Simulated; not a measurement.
# Hf3Si2: rigid cleavage

Aim: for Hf3Si2, open the crystal across a (1 0 0) plane.

Computed with an electronic-structure code (DFT PBEsol, scalar-relativistic, plane waves, PAW, unless a step's input says otherwise).

2 further runs of the same task are left out: 2 set aside as unsound or not needed.

## 1. Starting point

It takes space group P4/mbm (No. 127, tetragonal). The conventional cell has a = 6.976 Å, b = 6.976 Å, c = 3.607 Å, α = 90.00°, β = 90.00°, γ = 90.00°. Hf (site symmetry m2m) has 6 Si at 2.69 to 2.77 Å in its first shell of neighbours. Around Hf (site symmetry 4/m) lie 4 Si at 2.76 Å and 8 Hf at 3.15 Å. Around Si (site symmetry m2m) lie 1 Si at 2.44 Å and 8 Hf at 2.69 to 2.77 Å.

As a file:

```
Hf Si
1.0
     0.00000   -6.97646    0.00000
     0.00000    0.00000   -3.60703
    13.95292    0.00000    0.00000
Hf Si
12 8
Direct
  0.17386 0.50000 0.33693
  0.17386 0.50000 0.83693
  0.67386 0.50000 0.41307
  0.67386 0.50000 0.91307
  0.82614 0.50000 0.16307
  0.82614 0.50000 0.66307
  0.32614 0.50000 0.08693
  0.32614 0.50000 0.58693
  0.50000 0.00000 0.25000
  0.50000 0.00000 0.75000
  0.00000 0.00000 0.50000
  0.00000 0.00000 0.00000
  0.87619 0.00000 0.31191
  0.87619 0.00000 0.81191
  0.37619 0.00000 0.43809
  0.37619 0.00000 0.93809
  0.62381 0.00000 0.06191
  0.62381 0.00000 0.56191
  0.12381 0.00000 0.18809
  0.12381 0.00000 0.68809
```

It goes back to an entry of the Materials Project, which need not be the stable form.

It is built from the cell relaxed beforehand with the same method (17.56 Å³/atom).

## 2. The undisturbed cell

File input.yaml:

```yaml
crystal:
  lattice:
    - [0.0, -6.9764609882, 0.0]
    - [0.0, 0.0, -3.6070281195]
    - [13.9529219763, 0.0, 0.0]
  atoms:
    - { symbol: Hf, position: [0.1738642686, 0.5, 0.3369321343] }
    - { symbol: Hf, position: [0.1738642686, 0.5, 0.8369321343] }
    - { symbol: Hf, position: [0.6738642686, 0.5, 0.4130678657] }
    - { symbol: Hf, position: [0.6738642686, 0.5, 0.9130678657] }
    - { symbol: Hf, position: [0.8261357314, 0.5, 0.1630678657] }
    - { symbol: Hf, position: [0.8261357314, 0.5, 0.6630678657] }
    - { symbol: Hf, position: [0.3261357314, 0.5, 0.0869321343] }
    - { symbol: Hf, position: [0.3261357314, 0.5, 0.5869321343] }
    - { symbol: Hf, position: [0.5, 0.0, 0.25] }
    - { symbol: Hf, position: [0.5, 0.0, 0.75] }
    - { symbol: Hf, position: [0.0, 1.0, 0.5] }
    - { symbol: Hf, position: [0.0, 1.0, 0.0] }
    - { symbol: Si, position: [0.8761882242, 0.0, 0.3119058879] }
    - { symbol: Si, position: [0.8761882242, 0.0, 0.8119058879] }
    - { symbol: Si, position: [0.3761882242, 0.0, 0.4380941121] }
    - { symbol: Si, position: [0.3761882242, 0.0, 0.9380941121] }
    - { symbol: Si, position: [0.6238117758, 0.0, 0.0619058879] }
    - { symbol: Si, position: [0.6238117758, 0.0, 0.5619058879] }
    - { symbol: Si, position: [0.1238117758, 1.0, 0.1880941121] }
    - { symbol: Si, position: [0.1238117758, 1.0, 0.6880941121] }
basis:
  ecutwfc: 420
kpoints:
  mp_grid: { grid: [6, 11, 3] }
hamiltonian:
  xc: pbesol
scf:
  occupations: { method: gaussian, width: 0.15 }
output:
  forces: true
  stress: true
  eigenvalues: true
  write_density: true
  write_potential: true
  elf: true
  volumetric_format: npy
```

Started as:

```console
$ dft run input.yaml --threads 2 --pin off --max-ram 5120MiB --backend cpu --events-out ev --progress --plain --runs-dir out
```

What it wrote, cut to the lines that bear on the results:

```text
Warning: RAYON_NUM_THREADS=2 ignored (pool sized by the plan → 2); use --threads N
[...]
Pseudopotentials: kind: paw
Pseudopotential: Hf, paw, valence charge 26, recommended cutoff 420 eV (normal), Hf.paw
Pseudopotential: Si, paw, valence charge 4, recommended cutoff 420 eV (normal), Si.paw
Functional definition: PBEsol
[...]
Crystal: 20 atoms, lattice volume = 351.115 Å³
Basis set: ecut = 420 eV, 6805 PW (Γ), exchange–correlation on 96×50×192 points (8 copies of the dense FFT grid, shifted against one another)
Bands: 207, of which v1, the nominal top of the filled ones, is band 172 counted from 1 (171 counted from 0)
Symmetry: 16 space group operations
Space group: P4/mbm (ITA 127), of the structure as read, at distance tolerance 7.1e-5 Å
k-points: 48 of 198
[...]
SCF iter   1: F=—  HF=-192165.673439 eV  |F-HF|=—  |Δ(HF+E_count)|=         —  Δρ=4.43e-3  dr2=1.52e-1  ethr=1.77e-3  ⟨swp⟩=5.0  Hψ=33122  notcnv=0  defer=20
[...]
SCF iter   9: F=-192165.645332 eV  HF=-192165.645332 eV  |F-HF|=8.96e-9  |Δ(HF+E_count)|=   2.02e-8  Δρ=1.75e-6  dr2=1.19e-8  ethr=2.91e-11  ⟨swp⟩=12.8  Hψ=74709  notcnv=0
[...]
SCF converged after 9 iterations
Free energy (F): -192165.645332 eV
[...]
E sigma→0 (E₀):  -192165.565311 eV
Entropy (-TS):   -0.160044 eV (-8.002 meV/atom)
Fermi energy:    18.217251 eV
[...]
--- Forces (eV/Å), atoms counted from 1 ---
  atom   1  Hf    -0.00863181     0.00863184    -0.00000000
  atom   2  Hf    -0.00863181     0.00863184    -0.00000000
  atom   3  Hf     0.00863181     0.00863184    -0.00000000
  atom   4  Hf     0.00863181     0.00863184    -0.00000000
  atom   5  Hf     0.00863181    -0.00863184     0.00000000
  atom   6  Hf     0.00863181    -0.00863184     0.00000000
  atom   7  Hf    -0.00863181    -0.00863184    -0.00000000
  atom   8  Hf    -0.00863181    -0.00863184    -0.00000000
[...]
--- Stress (GPa, compression-positive) ---
        0.014893       0.000000       0.000000
        0.000000       0.014893       0.000000
        0.000000      -0.000000       0.169990
  P = ⅓ Tr σ = 0.0666 GPa (0.666 kbar)
--- Band table (eV; the first three rows and the last of 48) ---
[...]
```

Wall time 1.7 min (2 threads of Intel Xeon 6975P-C (Granite Rapids), shared host); peak memory 2.6 GiB.

Density in a lattice plane of the grid's cell (edges 6.98 and 13.95 Å, at 0.000 of the third edge), which holds Hf and Si.

Ten even steps from '0' (0.15 e/Å³) to '9' (35.50 e/Å³):
```
100000000000
000000000000
000000000000
000000100000
000002920000
000000100000
000000000000
000000000000
100000000000
920000000002
100000000000
000000000000
000000000000
000000100000
000002920000
000000100000
000000000000
000000000000
100000000000
920000000002
```
Columns run along the first of these edges and rows up along the second, over one cell in 12 and 20 even steps from the bottom left corner. Atoms in the plane (fractional): Hf at (0.50, 0.25), Hf at (0.50, 0.75), Hf at (0.00, 0.50), Hf at (0.00, 0.00), Si at (0.88, 0.31), Si at (0.88, 0.81), Si at (0.38, 0.44), Si at (0.38, 0.94), Si at (0.62, 0.06), Si at (0.62, 0.56), Si at (0.12, 0.19), Si at (0.12, 0.69).

ELF in the same plane.

Ten even steps from '0' (0.14) to '9' (0.80):
```
831821744413
226955953675
953675225955
743413831811
878809990887
711813831434
955952257635
257635955962
831444712813
990887878809
831821744413
226955953675
953675225955
743413831811
878809990887
711813831434
955952257635
257635955962
831444712813
990887878809
```
Columns run along the first of these edges and rows up along the second, over one cell in 12 and 20 even steps from the bottom left corner. Atoms in the plane (fractional): Hf at (0.50, 0.25), Hf at (0.50, 0.75), Hf at (0.00, 0.50), Hf at (0.00, 0.00), Si at (0.88, 0.31), Si at (0.88, 0.81), Si at (0.38, 0.44), Si at (0.38, 0.94), Si at (0.62, 0.06), Si at (0.62, 0.56), Si at (0.12, 0.19), Si at (0.12, 0.69).

Both are smooth fields of the valence electrons: close to the nuclei they are not physical.

Maxima of ELF outside the ion cores: 0.78 beside Si, off the lines to its neighbours, 1.0 Å from Si; 0.71 on the Si–Si line, 1.2 Å from Si; 0.59 between the atoms, 2.0 Å from Hf.

The cell is repeated 2 times, 20 atoms in all. Reference values: F = -192165.6453 eV; pressure 0.07 GPa; largest force 0.012 eV/Å; gap on the mesh none (metal).

## 3. The scan: rigid cleavage

The cut lies on the cell's a–b face, a (1 0 0) plane of area 25.16 Å², between layers 1.06 Å apart (Hf below, Hf above); the cell is 14.0 Å thick. Vector c is lengthened by d along the normal with the atoms' Cartesian places fixed: one unrelaxed cut per cell.

## 4. d = 1.00 Å

File input.yaml:

```yaml
crystal:
  lattice:
    - [0.0, -6.9764609882, 0.0]
    - [0.0, 0.0, -3.6070281195]
    - [14.9529219763, 0.0, 0.0]
  atoms:
    - { symbol: Hf, position: [0.1738642686, 0.5, 0.8976014212] }
    - { symbol: Hf, position: [0.1738642686, 0.5, 0.4310397017] }
    - { symbol: Hf, position: [0.6738642686, 0.5, 0.0355220178] }
    - { symbol: Hf, position: [0.6738642686, 0.5, 0.5020837372] }
    - { symbol: Hf, position: [0.8261357314, 0.5, 0.7353645969] }
    - { symbol: Hf, position: [0.8261357314, 0.5, 0.2688028775] }
    - { symbol: Hf, position: [0.3261357314, 0.5, 0.6643205614] }
    - { symbol: Hf, position: [0.3261357314, 0.5, 0.197758842] }
    - { symbol: Hf, position: [0.5, 0.0, 0.816483009] }
    - { symbol: Hf, position: [0.5, 0.0, 0.3499212896] }
    - { symbol: Hf, position: [0.0, 1.0, 0.1166404299] }
    - { symbol: Hf, position: [0.0, 1.0, 0.5832021493] }
    - { symbol: Si, position: [0.8761882242, 0.0, 0.8742488441] }
    - { symbol: Si, position: [0.8761882242, 0.0, 0.4076871246] }
    - { symbol: Si, position: [0.3761882242, 0.0, 0.0588745949] }
    - { symbol: Si, position: [0.3761882242, 0.0, 0.5254363143] }
    - { symbol: Si, position: [0.6238117758, 0.0, 0.6409679843] }
    - { symbol: Si, position: [0.6238117758, 0.0, 0.1744062649] }
    - { symbol: Si, position: [0.1238117758, 1.0, 0.758717174] }
    - { symbol: Si, position: [0.1238117758, 1.0, 0.2921554546] }
basis:
  ecutwfc: 420
kpoints:
  mp_grid: { grid: [6, 11, 3] }
hamiltonian:
  xc: pbesol
scf:
  occupations: { method: gaussian, width: 0.15 }
output:
  forces: true
  stress: true
  eigenvalues: true
```

Started as:

```console
$ dft run input.yaml --threads 2 --pin off --max-ram 5120MiB --backend cpu --events-out ev --progress --plain --runs-dir out
```

What it wrote, cut to the lines that bear on the results:

```text
Warning: RAYON_NUM_THREADS=2 ignored (pool sized by the plan → 2); use --threads N
[...]
[... 4 set-up lines as earlier in the session ...]
[...]
Crystal: 20 atoms, lattice volume = 376.280 Å³
Basis set: ecut = 420 eV, 7311 PW (Γ), exchange–correlation on 96×50×200 points (8 copies of the dense FFT grid, shifted against one another)
Bands: 207, of which v1, the nominal top of the filled ones, is band 172 counted from 1 (171 counted from 0)
Symmetry: 4 space group operations
Space group: Pmc21 (ITA 26), of the structure as read, at distance tolerance 7.2e-5 Å
k-points: 48 of 198 (time reversal used)
[...]
SCF converged after 11 iterations
Free energy (F): -192161.847425 eV
[...]
E sigma→0 (E₀):  -192161.758253 eV
Entropy (-TS):   -0.178344 eV (-8.917 meV/atom)
Fermi energy:    16.866483 eV
[...]
--- Forces (eV/Å), atoms counted from 1 ---
  atom   1  Hf     1.09358404    -0.25035861     0.00000000
  atom   2  Hf    -0.06496589     0.03963657     0.00000000
  atom   3  Hf    -1.09358404    -0.25035861     0.00000000
  atom   4  Hf     0.06496589     0.03963657     0.00000000
  atom   5  Hf     0.26750232    -0.08860803     0.00000000
  atom   6  Hf    -0.13837595    -0.08873796    -0.00000000
  atom   7  Hf     0.13837595    -0.08873796    -0.00000000
  atom   8  Hf    -0.26750232    -0.08860803     0.00000000
[...]
--- Stress (GPa, compression-positive) ---
       -7.168423       0.000000       0.000000
        0.000000      -2.091922       0.000000
        0.000000       0.000000      -2.916436
  P = ⅓ Tr σ = -4.0589 GPa (-40.589 kbar)
--- Band table (eV; the first three rows and the last of 48) ---
[...]
```

Run time: 2.4 min. Hardware: 2 threads of Intel Xeon 6975P-C (Granite Rapids), shared host; peak memory 2.8 GiB.

## 5. d = 3.00 Å

File input.yaml:

```yaml
crystal:
  lattice:
    - [0.0, -6.9764609882, 0.0]
    - [0.0, 0.0, -3.6070281195]
    - [16.9529219763, 0.0, 0.0]
  atoms:
    - { symbol: Hf, position: [0.1738642686, 0.5, 0.7917080038] }
    - { symbol: Hf, position: [0.1738642686, 0.5, 0.3801883261] }
    - { symbol: Hf, position: [0.6738642686, 0.5, 0.0313313516] }
    - { symbol: Hf, position: [0.6738642686, 0.5, 0.4428510294] }
    - { symbol: Hf, position: [0.8261357314, 0.5, 0.6486108682] }
    - { symbol: Hf, position: [0.8261357314, 0.5, 0.2370911905] }
    - { symbol: Hf, position: [0.3261357314, 0.5, 0.5859481649] }
    - { symbol: Hf, position: [0.3261357314, 0.5, 0.1744284872] }
    - { symbol: Hf, position: [0.5, 0.0, 0.720159436] }
    - { symbol: Hf, position: [0.5, 0.0, 0.3086397583] }
    - { symbol: Hf, position: [0.0, 1.0, 0.1028799194] }
    - { symbol: Hf, position: [0.0, 1.0, 0.5143995972] }
    - { symbol: Si, position: [0.8761882242, 0.0, 0.7711104181] }
    - { symbol: Si, position: [0.8761882242, 0.0, 0.3595907404] }
    - { symbol: Si, position: [0.3761882242, 0.0, 0.0519289374] }
    - { symbol: Si, position: [0.3761882242, 0.0, 0.4634486151] }
    - { symbol: Si, position: [0.6238117758, 0.0, 0.5653505792] }
    - { symbol: Si, position: [0.6238117758, 0.0, 0.1538309015] }
    - { symbol: Si, position: [0.1238117758, 1.0, 0.6692084539] }
    - { symbol: Si, position: [0.1238117758, 1.0, 0.2576887762] }
basis:
  ecutwfc: 420
kpoints:
  mp_grid: { grid: [6, 11, 3] }
hamiltonian:
  xc: pbesol
scf:
  occupations: { method: gaussian, width: 0.15 }
output:
  forces: true
  stress: true
  eigenvalues: true
```

Started as:

```console
$ dft run input.yaml --threads 2 --pin off --max-ram 5120MiB --backend cpu --events-out ev --progress --plain --runs-dir out
```

What it wrote, cut to the lines that bear on the results:

```text
Warning: RAYON_NUM_THREADS=2 ignored (pool sized by the plan → 2); use --threads N
[...]
[... 4 set-up lines as earlier in the session ...]
[...]
Crystal: 20 atoms, lattice volume = 426.608 Å³
Basis set: ecut = 420 eV, 8303 PW (Γ), exchange–correlation on 96×50×240 points (8 copies of the dense FFT grid, shifted against one another)
Bands: 207, of which v1, the nominal top of the filled ones, is band 172 counted from 1 (171 counted from 0)
[... 1 set-up line as earlier in the session ...]
Space group: Pmc21 (ITA 26), of the structure as read, at distance tolerance 7.5e-5 Å
k-points: 48 of 198 (time reversal used)
[...]
SCF converged after 9 iterations
Free energy (F): -192157.843789 eV
[...]
E sigma→0 (E₀):  -192157.758732 eV
Entropy (-TS):   -0.170113 eV (-8.506 meV/atom)
Fermi energy:    14.446035 eV
[...]
--- Forces (eV/Å), atoms counted from 1 ---
  atom   1  Hf    -0.48517658     0.35310729     0.00000000
  atom   2  Hf    -0.02838239     0.06249962     0.00000000
  atom   3  Hf     0.48517658     0.35310729     0.00000000
  atom   4  Hf     0.02838239     0.06249962     0.00000000
  atom   5  Hf     0.08744719    -0.17128282     0.00000000
  atom   6  Hf    -0.15680629    -0.04149941     0.00000000
  atom   7  Hf     0.15680629    -0.04149941     0.00000000
  atom   8  Hf    -0.08744719    -0.17128282     0.00000000
[...]
--- Stress (GPa, compression-positive) ---
       -2.342286       0.000000       0.000000
        0.000000      -2.388885       0.000000
        0.000000       0.000000      -3.648818
  P = ⅓ Tr σ = -2.7933 GPa (-27.933 kbar)
--- Band table (eV; the first three rows and the last of 48) ---
[...]
```

Run time: 2.3 min. Hardware: 2 threads of Intel Xeon 6975P-C (Granite Rapids), shared host; peak memory 3.1 GiB.

## 6. Point d = 0.50 Å

File input.yaml:

```yaml
crystal:
  lattice:
    - [0.0, -6.9764609882, 0.0]
    - [0.0, 0.0, -3.6070281195]
    - [14.4529219763, 0.0, 0.0]
  atoms:
    - { symbol: Hf, position: [0.1738642686, 0.5, 0.9286540146] }
    - { symbol: Hf, position: [0.1738642686, 0.5, 0.4459515549] }
    - { symbol: Hf, position: [0.6738642686, 0.5, 0.0367509048] }
    - { symbol: Hf, position: [0.6738642686, 0.5, 0.5194533645] }
    - { symbol: Hf, position: [0.8261357314, 0.5, 0.7608045944] }
    - { symbol: Hf, position: [0.8261357314, 0.5, 0.2781021347] }
    - { symbol: Hf, position: [0.3261357314, 0.5, 0.6873027848] }
    - { symbol: Hf, position: [0.3261357314, 0.5, 0.204600325] }
    - { symbol: Hf, position: [0.5, 0.0, 0.8447293045] }
    - { symbol: Hf, position: [0.5, 0.0, 0.3620268448] }
    - { symbol: Hf, position: [0.0, 1.0, 0.1206756149] }
    - { symbol: Hf, position: [0.0, 1.0, 0.6033780747] }
    - { symbol: Si, position: [0.8761882242, 0.0, 0.9044935532] }
    - { symbol: Si, position: [0.8761882242, 0.0, 0.4217910935] }
    - { symbol: Si, position: [0.3761882242, 0.0, 0.0609113662] }
    - { symbol: Si, position: [0.3761882242, 0.0, 0.5436138259] }
    - { symbol: Si, position: [0.6238117758, 0.0, 0.6631423234] }
    - { symbol: Si, position: [0.6238117758, 0.0, 0.1804398637] }
    - { symbol: Si, position: [0.1238117758, 1.0, 0.7849650558] }
    - { symbol: Si, position: [0.1238117758, 1.0, 0.3022625961] }
basis:
  ecutwfc: 420
kpoints:
  mp_grid: { grid: [6, 11, 3] }
hamiltonian:
  xc: pbesol
scf:
  occupations: { method: gaussian, width: 0.15 }
output:
  forces: true
  stress: true
  eigenvalues: true
```

Started as:

```console
$ dft run input.yaml --threads 2 --pin off --max-ram 5120MiB --backend cpu --events-out ev --progress --plain --runs-dir out
```

What it wrote, cut to the lines that bear on the results:

```text
Warning: RAYON_NUM_THREADS=2 ignored (pool sized by the plan → 2); use --threads N
[...]
[... 4 set-up lines as earlier in the session ...]
[...]
Crystal: 20 atoms, lattice volume = 363.698 Å³
Basis set: ecut = 420 eV, 7055 PW (Γ), exchange–correlation on 96×50×200 points (8 copies of the dense FFT grid, shifted against one another)
Bands: 207, of which v1, the nominal top of the filled ones, is band 172 counted from 1 (171 counted from 0)
[... 1 set-up line as earlier in the session ...]
Space group: Pmc21 (ITA 26), of the structure as read, at distance tolerance 7.1e-5 Å
k-points: 48 of 198 (time reversal used)
[...]
SCF converged after 9 iterations
Free energy (F): -192164.189818 eV
[...]
E sigma→0 (E₀):  -192164.105659 eV
Entropy (-TS):   -0.168317 eV (-8.416 meV/atom)
Fermi energy:    17.534021 eV
[...]
--- Forces (eV/Å), atoms counted from 1 ---
  atom   1  Hf     1.28625514    -0.38245034     0.00000000
  atom   2  Hf    -0.03740694     0.02929501     0.00000000
  atom   3  Hf    -1.28625514    -0.38245034     0.00000000
  atom   4  Hf     0.03740694     0.02929501     0.00000000
  atom   5  Hf     0.25737950    -0.02214668    -0.00000000
  atom   6  Hf    -0.08487362    -0.07812085     0.00000000
  atom   7  Hf     0.08487362    -0.07812085     0.00000000
  atom   8  Hf    -0.25737950    -0.02214668    -0.00000000
[...]
--- Stress (GPa, compression-positive) ---
       -6.484619       0.000000       0.000000
        0.000000      -1.518128       0.000000
        0.000000       0.000000      -2.064213
  P = ⅓ Tr σ = -3.3557 GPa (-33.557 kbar)
--- Band table (eV; the first three rows and the last of 48) ---
[...]
```

Wall time 1.9 min (2 threads of Intel Xeon 6975P-C (Granite Rapids), shared host); peak memory 2.7 GiB.

(Continued in part 2 of 2.)
